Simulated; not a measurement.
**K: a listed cell, distorted in several ways**

A set of self-consistent runs on K under random distortions, further strains and shifts, to map its energy surface near the listed cell.

Method: DFT PBE, scalar-relativistic, plane waves, PAW.

## Step 1: The system as given

It takes space group I4_1/amd (No. 141, tetragonal). Conventional cell: a = 4.416 Å, b = 4.416 Å, c = 16.092 Å, α = 90.00°, β = 90.00°, γ = 90.00°. Around K (site symmetry -4m2) lie 4 K at 4.42 Å.

Structure file:

```cif
data_structure
_symmetry_space_group_name_H-M 'I4_1/amd:1'
_symmetry_Int_Tables_number 141
_cell_length_a 4.4162
_cell_length_b 4.4162
_cell_length_c 16.0917
_cell_angle_alpha 90.000
_cell_angle_beta 90.000
_cell_angle_gamma 90.000
_cell_volume 313.84
loop_
_atom_site_label
_atom_site_type_symbol
_atom_site_symmetry_multiplicity
_atom_site_Wyckoff_symbol
_atom_site_fract_x
_atom_site_fract_y
_atom_site_fract_z
_atom_site_occupancy
K1 K 4 b 0.50000 0.00000 0.25000 1
```

The structure comes from the Materials Project (structure only).

## Step 2: Random moves and strain, cell strained

What differs from the listed cell: strain xx, yy, zz, yz, xz, xy = -2.3, -2.9, -2.7, -0.5, +0.3, +0.3 %; atoms moved by 0.03 Å root mean square, at most 0.03 Å.

Contents of input.yaml:

```yaml
crystal:
  lattice:
    - [-2.1300515081, 2.0987658942, 7.812643088]
    - [2.1743037818, -2.1792245737, 7.8468687782]
    - [2.1413570264, 2.190530092, -7.8347241784]
  atoms:
    - { symbol: K, position: [0.2528343169, 0.7524720159, 0.501634883] }
    - { symbol: K, position: [0.4971656831, 0.4975279841, -0.001634883] }
basis:
  ecutwfc: 420
kpoints:
  mp_grid: { grid: [10, 10, 12] }
hamiltonian:
  xc: pbe
scf:
  occupations: { method: gaussian, width: 0.1 }
output:
  forces: true
  stress: true
  eigenvalues: true
```

Command:

```bash
$ dft run input.yaml --threads 1 --pin off --max-ram 1331MiB --backend cpu --events-out ev --progress --plain --runs-dir out
```

Standard output:

```text
Warning: RAYON_NUM_THREADS=1 ignored (pool sized by the plan → 1); use --threads N
basis.fft_grid_basis auto: the FFT boxes are laid along the combinations [[1, 0, 1], [0, 1, 1], [-1, 0, 0]] of the cell's own vectors, 4.289, 4.316 and 8.365 Å long. The dense box has 30×30×60 points. Along the cell's own vectors, as sized, it would have 60×60×60, 4.00 times as many. Of the 2 symmetry operations that the crystal satisfies within crystal.symmetry.tolerance (time reversal apart; of a slab, those that keep its plane) the dense box along the cell's own vectors carries 2, and the one as laid loses 1 of those. basis.fft_grid_basis: typed keeps the cell's own vectors: state it where this run's energies or levels are differenced outside the engine with another run's, or held beside a run that keeps those vectors.
Engine: dft, x86_64-unknown-linux-gnu
Pseudopotentials: kind: paw
Pseudopotential: K, paw, valence charge 9, recommended cutoff 420 eV (normal), K.paw
Functional definition: PBE
  parameter kappa = 0.804
  parameter beta = 0.06672455060314922
  exchange = pbe_x(kappa = kappa, mu = beta*pi^2/3)
  correlation = pbe_c(beta = beta)
Crystal: 2 atoms, lattice volume = 144.932 Å³
Basis set: ecut = 420 eV, 2821 PW (Γ), FFT grids on a1+a3, a2+a3, −a1, exchange–correlation on 60×60×120 points (8 copies of the dense FFT grid, shifted against one another)
Bands: 13, of which v1, the nominal top of the filled ones, is band 9 counted from 1 (8 counted from 0)
Symmetry: 2 space group operations
Space group: P-1 (ITA 2), of the structure as read, at distance tolerance 5.3e-5 Å
k-points: 604 of 1200
Non-local potential: K, projectors of the file, l = 0: 3, l = 1: 2, l = 2: 2
PAW form: soft (Blöchl's): semilocal exchange-correlation on the pseudo side does not see the compensation charge
PAW one-centre angular grid: K, 110 points (default); XC on 64 Gauss nodes
Initial density: superposition of atomic densities (neutral atoms: chi_scale 0, normalization atom), corrected by the library's trained network
Initial wavefunctions: pseudopotential atomic-orbital guess
Functional: x = pbe(κ = 0.804, μ = 0.2195149727645171), c = pbe(β = 0.06672455060314922)
SCF iter   1: F=—  HF=-3075.441746 eV  |F-HF|=—  |Δ(HF+E_count)|=         —  Δρ=5.34e-4  dr2=5.84e-4  ethr=1.77e-3  ⟨swp⟩=6.1  Hψ=50818  notcnv=0
preconditioner: auto → Kerker (q_TF=auto, 1.927 Å⁻¹)  [metal: Δε(μ)=0.004 eV  Ē_g=2.580 eV  σ=0.100 eV  W_gap=0.02  n_scr=20 (ndim 8)  ℏωp=4.4 eV  f_vac=0.000  D(μ)=1.46/eV (n_scr^D=2)]
SCF iter   2: F=—  HF=-3075.440815 eV  |F-HF|=—  |Δ(HF+E_count)|=   9.30e-4  Δρ=3.76e-4  dr2=3.36e-4  ethr=3.24e-6  ⟨swp⟩=2.5  Hψ=17690  notcnv=0  defer=1
SCF iter   3: F=—  HF=-3075.441033 eV  |F-HF|=—  |Δ(HF+E_count)|=   2.18e-4  Δρ=2.69e-4  dr2=8.35e-5  ethr=1.87e-6  ⟨swp⟩=2.0  Hψ=13261  notcnv=0  defer=1
SCF iter   4: F=—  HF=-3075.441019 eV  |F-HF|=—  |Δ(HF+E_count)|=   1.45e-5  Δρ=1.58e-4  dr2=3.60e-5  ethr=4.64e-7  ⟨swp⟩=1.0  Hψ=7784  notcnv=0  defer=1
SCF iter   5: F=—  HF=-3075.441018 eV  |F-HF|=—  |Δ(HF+E_count)|=   2.83e-7  Δρ=7.62e-5  dr2=6.66e-6  ethr=2.00e-7  ⟨swp⟩=2.0  Hψ=13241  notcnv=0  defer=1
SCF iter   6: F=—  HF=-3075.441017 eV  |F-HF|=—  |Δ(HF+E_count)|=   1.50e-6  Δρ=1.27e-5  dr2=4.82e-7  ethr=3.70e-8  ⟨swp⟩=2.0  Hψ=12620  notcnv=0  defer=1
SCF iter   7: F=—  HF=-3075.441017 eV  |F-HF|=—  |Δ(HF+E_count)|=   1.18e-8  Δρ=1.07e-5  dr2=1.93e-7  ethr=2.68e-9  ⟨swp⟩=1.7  Hψ=9699  notcnv=0  defer=1
SCF iter   8: F=-3075.441017 eV  HF=-3075.441017 eV  |F-HF|=3.97e-8  |Δ(HF+E_count)|=   5.98e-8  Δρ=6.00e-6  dr2=4.74e-8  ethr=5.56e-10  ⟨swp⟩=4.2  Hψ=24874  notcnv=0
SCF 1 converged in 8 iterations: F = -3075.441017 eV  dr2 = 4.74e-8
SCF converged after 8 iterations
Free energy (F): -3075.441017 eV
Harris-Foulkes:  -3075.441017 eV  (|F-HF|=3.97e-8)
Internal energy: -3075.433748 eV  (E = F + TS)
E sigma→0 (E₀):  -3075.437382 eV
Entropy (-TS):   -0.007269 eV (-3.634 meV/atom)
Fermi energy:    1.857240 eV
--- Per-component energies (eV) ---
  E_band       = -285.826195
  E_kinetic    = 504.534598
  E_local      = -1518.200275  (includes V_loc(G=0)·N_el)
  E_nonlocal   = 25.983004
  E_hartree    = 542.937791
  E_xc         = -267.594879
  E_vxc        = -326.185840  (∫ρ·V_xc dr)
  E_paw        = -1563.731829  (= ΣΔE_a)
  E_vpaw       = -57.841938  (= ΣTr[D̂ρ^β])
  E_aug_tail   = -0.000007  (compensation charges beyond the density's cutoff)
  E_ewald      = -799.362151
  E_smearing   = -0.007269  (= −TS)
  E_closure    = 0.000000  (closes the sum)
  Σ components = -3075.441017   (vs F -3075.441017, Δ=0.00e0)
--- Forces (eV/Å), atoms counted from 1 ---
  atom   1  K      0.00237622     0.00444263    -0.02731847
  atom   2  K     -0.00237622    -0.00444263     0.02731847
  max |Σ_I F_I| component: 0.00e0 eV/Å
--- Stress (GPa, compression-positive) ---
        0.199053       0.009708       0.011430
        0.009708       0.204321       0.006538
        0.011430       0.006538       0.244403
  P = ⅓ Tr σ = 0.2159 GPa (2.159 kbar)
--- Band table (eV; the first three rows and the last of 604) ---
  k-point 0: bands = ["-30.3839", "-30.3787", "-13.9131", "-13.8304", "-13.8262", "-13.8241", "-13.8240", "-13.8236", "-0.3418", "2.0811", "2.2716", "5.0072", "5.0112"]
  k-point 1: bands = ["-30.3832", "-30.3782", "-13.9105", "-13.8364", "-13.8322", "-13.8296", "-13.8286", "-13.8225", "-0.2122", "2.2190", "2.3365", "4.9408", "4.9672"]
  k-point 2: bands = ["-30.3814", "-30.3769", "-13.9037", "-13.8506", "-13.8466", "-13.8450", "-13.8411", "-13.8225", "0.1682", "2.5343", "2.6139", "4.8027", "4.8543"]
  k-point 603: bands = ["-30.3817", "-30.3809", "-13.8732", "-13.8647", "-13.8346", "-13.8315", "-13.8199", "-13.8183", "0.3301", "0.3700", "4.2340", "4.3084", "5.1502"]
```

Wall time 1.7 min (1 thread of an x86-64 CPU, shared host); peak memory 1.1 GiB.

## Step 3: A change within a subgroup

Against the listed cell: strain xx, yy, zz, yz, xz, xy = +1.1, +1.4, +1.2, +1.0, +0.0, +0.0 %; atoms moved by 0.03 Å root mean square, at most 0.03 Å.

Contents of input.yaml:

```yaml
crystal:
  lattice:
    - [-2.2323099223, 2.3200553616, 8.1680396338]
    - [2.2323099223, -2.1591380027, 8.1238774529]
    - [2.2323099223, 2.1591380027, -8.1238774529]
  atoms:
    - { symbol: K, position: [0.2563254328, 0.7496518155, 0.5066736173] }
    - { symbol: K, position: [0.4936745672, 0.5003481845, -0.0066736173] }
basis:
  ecutwfc: 420
kpoints:
  mp_grid: { grid: [12, 12, 12] }
hamiltonian:
  xc: pbe
scf:
  occupations: { method: gaussian, width: 0.1 }
output:
  forces: true
  stress: true
  eigenvalues: true
```

Command:

```bash
$ dft run input.yaml --threads 1 --pin off --max-ram 1331MiB --backend cpu --events-out ev --progress --plain --runs-dir out
```

Standard output:

```text
Warning: RAYON_NUM_THREADS=1 ignored (pool sized by the plan → 1); use --threads N
basis.fft_grid_basis auto: the FFT boxes are laid along the combinations [[1, 0, 1], [0, 1, 1], [0, 0, 1]] of the cell's own vectors, 4.479, 4.465 and 8.697 Å long. The dense box has 30×30×60 points. Along the cell's own vectors, as sized, it would have 60×60×60, 4.00 times as many. Of the 4 symmetry operations that the crystal satisfies within crystal.symmetry.tolerance (time reversal apart; of a slab, those that keep its plane) the dense box along the cell's own vectors carries 4, and the one as laid loses 3 of those. basis.fft_grid_basis: typed keeps the cell's own vectors: state it where this run's energies or levels are differenced outside the engine with another run's, or held beside a run that keeps those vectors.
Engine: dft, x86_64-unknown-linux-gnu
Pseudopotentials: kind: paw
Pseudopotential: K, paw, valence charge 9, recommended cutoff 420 eV (normal), K.paw
Functional definition: PBE
  parameter kappa = 0.804
  parameter beta = 0.06672455060314922
  exchange = pbe_x(kappa = kappa, mu = beta*pi^2/3)
  correlation = pbe_c(beta = beta)
Crystal: 2 atoms, lattice volume = 162.886 Å³
Basis set: ecut = 420 eV, 3209 PW (Γ), FFT grids on a1+a3, a2+a3, a3, exchange–correlation on 60×60×120 points (8 copies of the dense FFT grid, shifted against one another)
Bands: 13, of which v1, the nominal top of the filled ones, is band 9 counted from 1 (8 counted from 0)
Symmetry: 4 space group operations
Space group: C2/m (ITA 12), of the structure as read, at distance tolerance 5.5e-5 Å
k-points: 476 of 1728
Non-local potential: K, projectors of the file, l = 0: 3, l = 1: 2, l = 2: 2
PAW form: soft (Blöchl's): semilocal exchange-correlation on the pseudo side does not see the compensation charge
PAW one-centre angular grid: K, 110 points (default); XC on 64 Gauss nodes
Initial density: superposition of atomic densities (neutral atoms: chi_scale 0, normalization atom), corrected by the library's trained network
Initial wavefunctions: pseudopotential atomic-orbital guess
Functional: x = pbe(κ = 0.804, μ = 0.2195149727645171), c = pbe(β = 0.06672455060314922)
SCF iter   1: F=—  HF=-3075.441837 eV  |F-HF|=—  |Δ(HF+E_count)|=         —  Δρ=6.09e-4  dr2=1.42e-3  ethr=1.77e-3  ⟨swp⟩=6.2  Hψ=40942  notcnv=0
preconditioner: auto → Kerker (q_TF=auto, 1.890 Å⁻¹)  [metal: Δε(μ)=0.004 eV  Ē_g=2.458 eV  σ=0.100 eV  W_gap=0.02  n_scr=20 (ndim 8)  ℏωp=4.1 eV  f_vac=0.000  D(μ)=1.62/eV (n_scr^D=2)]
SCF iter   2: F=—  HF=-3075.441499 eV  |F-HF|=—  |Δ(HF+E_count)|=   3.38e-4  Δρ=4.45e-4  dr2=8.93e-4  ethr=7.87e-6  ⟨swp⟩=1.9  Hψ=12305  notcnv=0  defer=4
SCF iter   3: F=—  HF=-3075.441965 eV  |F-HF|=—  |Δ(HF+E_count)|=   4.66e-4  Δρ=2.48e-4  dr2=2.33e-4  ethr=4.96e-6  ⟨swp⟩=2.8  Hψ=10066  notcnv=0  defer=4
SCF iter   4: F=—  HF=-3075.442007 eV  |F-HF|=—  |Δ(HF+E_count)|=   4.17e-5  Δρ=1.83e-4  dr2=8.25e-5  ethr=1.29e-6  ⟨swp⟩=1.8  Hψ=6654  notcnv=0  defer=4
SCF iter   5: F=—  HF=-3075.442021 eV  |F-HF|=—  |Δ(HF+E_count)|=   1.37e-5  Δρ=1.23e-4  dr2=1.49e-5  ethr=4.58e-7  ⟨swp⟩=2.0  Hψ=10476  notcnv=0  defer=4
SCF iter   6: F=—  HF=-3075.442015 eV  |F-HF|=—  |Δ(HF+E_count)|=   5.09e-6  Δρ=2.30e-5  dr2=5.96e-7  ethr=8.25e-8  ⟨swp⟩=2.0  Hψ=8999  notcnv=0  defer=4
SCF iter   7: F=-3075.442015 eV  HF=-3075.442015 eV  |F-HF|=5.27e-9  |Δ(HF+E_count)|=   4.49e-8  Δρ=3.01e-6  dr2=2.92e-8  ethr=5.56e-10  ⟨swp⟩=3.2  Hψ=26623  notcnv=0
SCF 1 converged in 7 iterations: F = -3075.442015 eV  dr2 = 2.92e-8
SCF converged after 7 iterations
Free energy (F): -3075.442015 eV
Harris-Foulkes:  -3075.442015 eV  (|F-HF|=5.27e-9)
Internal energy: -3075.433918 eV  (E = F + TS)
E sigma→0 (E₀):  -3075.437967 eV
Entropy (-TS):   -0.008097 eV (-4.049 meV/atom)
Fermi energy:    1.390252 eV
--- Per-component energies (eV) ---
  E_band       = -294.789858
  E_kinetic    = 504.010608
  E_local      = -1569.672487  (includes V_loc(G=0)·N_el)
  E_nonlocal   = 25.864223
  E_hartree    = 564.264859
  E_xc         = -267.271385
  E_vxc        = -325.755561  (∫ρ·V_xc dr)
  E_paw        = -1563.678816  (= ΣΔE_a)
  E_vpaw       = -57.772266  (= ΣTr[D̂ρ^β])
  E_aug_tail   = -0.000007  (compensation charges beyond the density's cutoff)
  E_ewald      = -768.950913
  E_smearing   = -0.008097  (= −TS)
  E_closure    = 0.000000  (closes the sum)
  Σ components = -3075.442015   (vs F -3075.442015, Δ=0.00e0)
--- Forces (eV/Å), atoms counted from 1 ---
  atom   1  K      0.00000000    -0.00822055     0.00373953
  atom   2  K      0.00000000     0.00822055    -0.00373953
  max |Σ_I F_I| component: 1.73e-18 eV/Å
--- Stress (GPa, compression-positive) ---
       -0.137113       0.000000       0.000000
        0.000000      -0.150251      -0.027298
        0.000000      -0.027298      -0.163238
  P = ⅓ Tr σ = -0.1502 GPa (-1.502 kbar)
--- Band table (eV; the first three rows and the last of 476) ---
  k-point 0: bands = ["-30.8949", "-30.8919", "-14.4030", "-14.3488", "-14.3481", "-14.3457", "-14.3453", "-14.3438", "-0.6387", "1.6047", "1.7857", "4.5105", "4.5110"]
  k-point 1: bands = ["-30.8945", "-30.8916", "-14.4013", "-14.3529", "-14.3518", "-14.3494", "-14.3487", "-14.3431", "-0.5201", "1.7300", "1.8542", "4.4176", "4.4492"]
  k-point 2: bands = ["-30.8934", "-30.8909", "-14.3969", "-14.3628", "-14.3613", "-14.3596", "-14.3573", "-14.3431", "-0.1705", "2.0451", "2.1087", "4.2307", "4.2869"]
  k-point 475: bands = ["-30.8934", "-30.8933", "-14.3744", "-14.3729", "-14.3517", "-14.3512", "-14.3427", "-14.3421", "-0.0109", "-0.0035", "3.7498", "3.7620", "4.6130"]
```

Run time: 98 s. Hardware: 1 thread of an x86-64 CPU, shared host; peak memory 1 GiB.

## Step 4: A change within a subgroup

Against the listed cell: strain xx, yy, zz, yz, xz, xy = +1.5, -5.1, +0.2, -0.8, +0.0, +0.0 %; atoms moved by 0.03 Å root mean square, at most 0.03 Å.

Contents of input.yaml:

```yaml
crystal:
  lattice:
    - [-2.2419372777, 2.0305102716, 8.0452603138]
    - [2.2419372777, -2.1592441587, 8.0805900585]
    - [2.2419372777, 2.1592441587, -8.0805900585]
  atoms:
    - { symbol: K, position: [0.251520955, 0.7483511009, 0.5031698541] }
    - { symbol: K, position: [0.498479045, 0.5016488991, -0.0031698541] }
basis:
  ecutwfc: 420
kpoints:
  mp_grid: { grid: [12, 12, 12] }
hamiltonian:
  xc: pbe
scf:
  occupations: { method: gaussian, width: 0.1 }
output:
  forces: true
  stress: true
  eigenvalues: true
```

Command:

```bash
$ dft run input.yaml --threads 1 --pin off --max-ram 1331MiB --backend cpu --events-out ev --progress --plain --runs-dir out
```

Standard output:

```text
Warning: RAYON_NUM_THREADS=1 ignored (pool sized by the plan → 1); use --threads N
basis.fft_grid_basis auto: the FFT boxes are laid along the combinations [[1, 0, 1], [0, 1, 1], [-1, 0, 0]] of the cell's own vectors, 4.190, 4.484 and 8.595 Å long. The dense box has 30×30×60 points. Along the cell's own vectors, as sized, it would have 60×60×60, 4.00 times as many. Of the 4 symmetry operations that the crystal satisfies within crystal.symmetry.tolerance (time reversal apart; of a slab, those that keep its plane) the dense box along the cell's own vectors carries 4, and the one as laid loses 3 of those. basis.fft_grid_basis: typed keeps the cell's own vectors: state it where this run's energies or levels are differenced outside the engine with another run's, or held beside a run that keeps those vectors.
Engine: dft, x86_64-unknown-linux-gnu
Pseudopotentials: kind: paw
Pseudopotential: K, paw, valence charge 9, recommended cutoff 420 eV (normal), K.paw
Functional definition: PBE
  parameter kappa = 0.804
  parameter beta = 0.06672455060314922
  exchange = pbe_x(kappa = kappa, mu = beta*pi^2/3)
  correlation = pbe_c(beta = beta)
Crystal: 2 atoms, lattice volume = 151.463 Å³
Basis set: ecut = 420 eV, 2981 PW (Γ), FFT grids on a1+a3, a2+a3, −a1, exchange–correlation on 60×60×120 points (8 copies of the dense FFT grid, shifted against one another)
Bands: 13, of which v1, the nominal top of the filled ones, is band 9 counted from 1 (8 counted from 0)
Symmetry: 4 space group operations
Space group: C2/m (ITA 12), of the structure as read, at distance tolerance 5.3e-5 Å
k-points: 476 of 1728
Non-local potential: K, projectors of the file, l = 0: 3, l = 1: 2, l = 2: 2
PAW form: soft (Blöchl's): semilocal exchange-correlation on the pseudo side does not see the compensation charge
PAW one-centre angular grid: K, 110 points (default); XC on 64 Gauss nodes
Initial density: superposition of atomic densities (neutral atoms: chi_scale 0, normalization atom), corrected by the library's trained network
Initial wavefunctions: pseudopotential atomic-orbital guess
Functional: x = pbe(κ = 0.804, μ = 0.2195149727645171), c = pbe(β = 0.06672455060314922)
SCF iter   1: F=—  HF=-3075.435282 eV  |F-HF|=—  |Δ(HF+E_count)|=         —  Δρ=5.32e-4  dr2=6.99e-4  ethr=1.77e-3  ⟨swp⟩=6.1  Hψ=40387  notcnv=0
preconditioner: auto → Kerker (q_TF=auto, 1.913 Å⁻¹)  [metal: Δε(μ)=0.004 eV  Ē_g=2.535 eV  σ=0.100 eV  W_gap=0.02  n_scr=18 (ndim 8)  ℏωp=4.3 eV  f_vac=0.000  D(μ)=1.45/eV (n_scr^D=2)]
SCF iter   2: F=—  HF=-3075.434594 eV  |F-HF|=—  |Δ(HF+E_count)|=   6.88e-4  Δρ=3.80e-4  dr2=4.27e-4  ethr=3.88e-6  ⟨swp⟩=2.3  Hψ=12906  notcnv=0
SCF iter   3: F=—  HF=-3075.434941 eV  |F-HF|=—  |Δ(HF+E_count)|=   3.46e-4  Δρ=2.43e-4  dr2=1.14e-4  ethr=2.37e-6  ⟨swp⟩=2.0  Hψ=9570  notcnv=0
SCF iter   4: F=—  HF=-3075.434955 eV  |F-HF|=—  |Δ(HF+E_count)|=   1.47e-5  Δρ=1.80e-4  dr2=6.69e-5  ethr=6.32e-7  ⟨swp⟩=1.4  Hψ=6317  notcnv=0
SCF iter   5: F=—  HF=-3075.434953 eV  |F-HF|=—  |Δ(HF+E_count)|=   2.68e-6  Δρ=1.35e-4  dr2=1.71e-5  ethr=3.72e-7  ⟨swp⟩=2.0  Hψ=10451  notcnv=0
SCF iter   6: F=—  HF=-3075.434946 eV  |F-HF|=—  |Δ(HF+E_count)|=   6.36e-6  Δρ=2.17e-5  dr2=5.89e-7  ethr=9.50e-8  ⟨swp⟩=2.0  Hψ=9042  notcnv=0
SCF iter   7: F=-3075.434946 eV  HF=-3075.434946 eV  |F-HF|=2.43e-8  |Δ(HF+E_count)|=   3.94e-8  Δρ=3.71e-6  dr2=5.11e-8  ethr=5.56e-10  ⟨swp⟩=3.1  Hψ=25443  notcnv=0
SCF 1 converged in 7 iterations: F = -3075.434946 eV  dr2 = 5.11e-8
SCF converged after 7 iterations
Free energy (F): -3075.434946 eV
Harris-Foulkes:  -3075.434946 eV  (|F-HF|=2.43e-8)
Internal energy: -3075.427675 eV  (E = F + TS)
E sigma→0 (E₀):  -3075.431310 eV
Entropy (-TS):   -0.007272 eV (-3.636 meV/atom)
Fermi energy:    1.670641 eV
--- Per-component energies (eV) ---
  E_band       = -289.399157
  E_kinetic    = 504.332473
  E_local      = -1539.472516  (includes V_loc(G=0)·N_el)
  E_nonlocal   = 25.946237
  E_hartree    = 551.813909
  E_xc         = -267.471963
  E_vxc        = -326.022415  (∫ρ·V_xc dr)
  E_paw        = -1563.713903  (= ΣΔE_a)
  E_vpaw       = -57.818394  (= ΣTr[D̂ρ^β])
  E_aug_tail   = -0.000007  (compensation charges beyond the density's cutoff)
  E_ewald      = -786.861906
  E_smearing   = -0.007272  (= −TS)
  E_closure    = -0.000000  (closes the sum)
  Σ components = -3075.434946   (vs F -3075.434946, Δ=0.00e0)
--- Forces (eV/Å), atoms counted from 1 ---
  atom   1  K     -0.00000000     0.00566114     0.04581158
  atom   2  K      0.00000000    -0.00566114    -0.04581158
  max |Σ_I F_I| component: 8.67e-19 eV/Å
--- Stress (GPa, compression-positive) ---
       -0.181638      -0.000000      -0.000000
       -0.000000       0.433820      -0.007397
       -0.000000      -0.007397      -0.030145
  P = ⅓ Tr σ = 0.0740 GPa (0.740 kbar)
--- Band table (eV; the first three rows and the last of 476) ---
  k-point 0: bands = ["-30.5882", "-30.5844", "-14.1032", "-14.0380", "-14.0366", "-14.0320", "-14.0294", "-14.0245", "-0.4583", "1.8294", "2.0217", "4.7955", "4.8072"]
  k-point 1: bands = ["-30.5875", "-30.5839", "-14.1009", "-14.0415", "-14.0398", "-14.0376", "-14.0315", "-14.0303", "-0.3304", "1.9657", "2.0911", "4.7235", "4.7452"]
  k-point 2: bands = ["-30.5858", "-30.5826", "-14.0949", "-14.0562", "-14.0510", "-14.0500", "-14.0474", "-14.0305", "0.0457", "2.2921", "2.3670", "4.5482", "4.5868"]
  k-point 475: bands = ["-30.5868", "-30.5858", "-14.0746", "-14.0611", "-14.0426", "-14.0321", "-14.0320", "-14.0218", "0.1743", "0.2070", "3.9928", "4.0206", "4.8386"]
```

Run time: 89 s. Hardware: 1 thread of an x86-64 CPU, shared host; peak memory 0.99 GiB.

(Part 1 of 2 ends here.)
